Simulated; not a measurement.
The system is Li4FeN2.

```
CELL_PARAMETERS angstrom
-1.80326 3.16262 4.07413
1.80326 -3.16262 4.07413
1.80326 3.16262 -4.07413
ATOMIC_POSITIONS crystal
Fe 0.00000 0.00000 0.00000
N 0.22320 0.22320 0.00000
N 0.77680 0.77680 0.00000
Li 0.91742 0.25166 0.66576
Li 0.08258 0.74834 0.33424
Li 0.41410 0.74834 0.66576
Li 0.58590 0.25166 0.33424
```

The cell comes from a database or a generator and needn't be the stable form of this composition.

| Property | Result |
| --- | --- |
| Program | unnamed code |
| Task | single point |
| Functional | PBE |
| Potentials or basis | built-in PAW |
| Cutoff | 420 eV (not typed: the program's choice for these potentials) |
| k mesh | 9 × 9 × 9 |
| Occupations | fermi-dirac, width 0.05 eV |
| Spin | collinear spin, ferromagnetic start |
| Starting moments | [3.0, 0.0, 0.0, 0.0, 0.0, 0.0, 0.0] μB |

On this cell: pressure -0.7 GPa; largest force 0.092 eV/Å; net moment 3.63 μB per cell; site moments Fe +2.67; N +0.11; Li +0.01 μB; band gap on the k mesh none (metal or under the smearing width).

The same run follows on a disturbed copy (atoms moved at random, drawn with an rms of 0.05 Å):

```
Fe N Li
1.0
    -1.80326    3.16262    4.07413
     1.80326   -3.16262    4.07413
     1.80326    3.16262   -4.07413
Fe N Li
1 2 4
Cartesian
  -0.0277 0.0047 -0.0265
  0.0184 -0.0041 1.8075
  -0.0124 0.0071 6.3568
  -0.0460 4.2359 2.0698
  1.8111 -1.0487 2.0439
  1.8336 1.0549 2.0192
  -0.0237 2.1271 1.9761
```

Task: What does the disturbed cell give?

Result: The energy (extrapolated to zero smearing) moves by +3.9 meV/atom; pressure -0.4 GPa; largest force 1.087 eV/Å; net moment 3.23 μB per cell; site moments Fe +2.42; N +0.06, +0.07; Li +0.01 μB; band gap on the k mesh none (metal or under the smearing width).

Forces in eV/Å, atoms in the order of the input:
```
Fe   0.072 -0.017  1.084
N   -0.091  0.031 -0.370
N   -0.017 -0.026 -0.776
Li   0.294 -0.036  0.063
Li  -0.240  0.107 -0.067
Li  -0.268 -0.084  0.044
Li   0.251  0.024  0.022
```

Stress tensor (GPa, compression positive):
```
-0.79 -0.01 -0.24
-0.01 -0.63 -0.05
-0.24 -0.05  0.33
```

Caveats: a cell with one magnetic atom can't hold antiferromagnetic order, which such compounds often take.

Run times: of two timed runs behind this (PBE single point; inputs of 7 atoms), the shorter took 93 s of wall time and the longer 6.5 min, on 4 threads of AMD EPYC 7R43 (Zen 3). Launch command: `dft run input.yaml --threads 4 --pin off --max-ram 10240MiB --backend cpu --events-out ev --progress --plain --runs-dir out`. The hosts were shared with other jobs. The program was a development build.
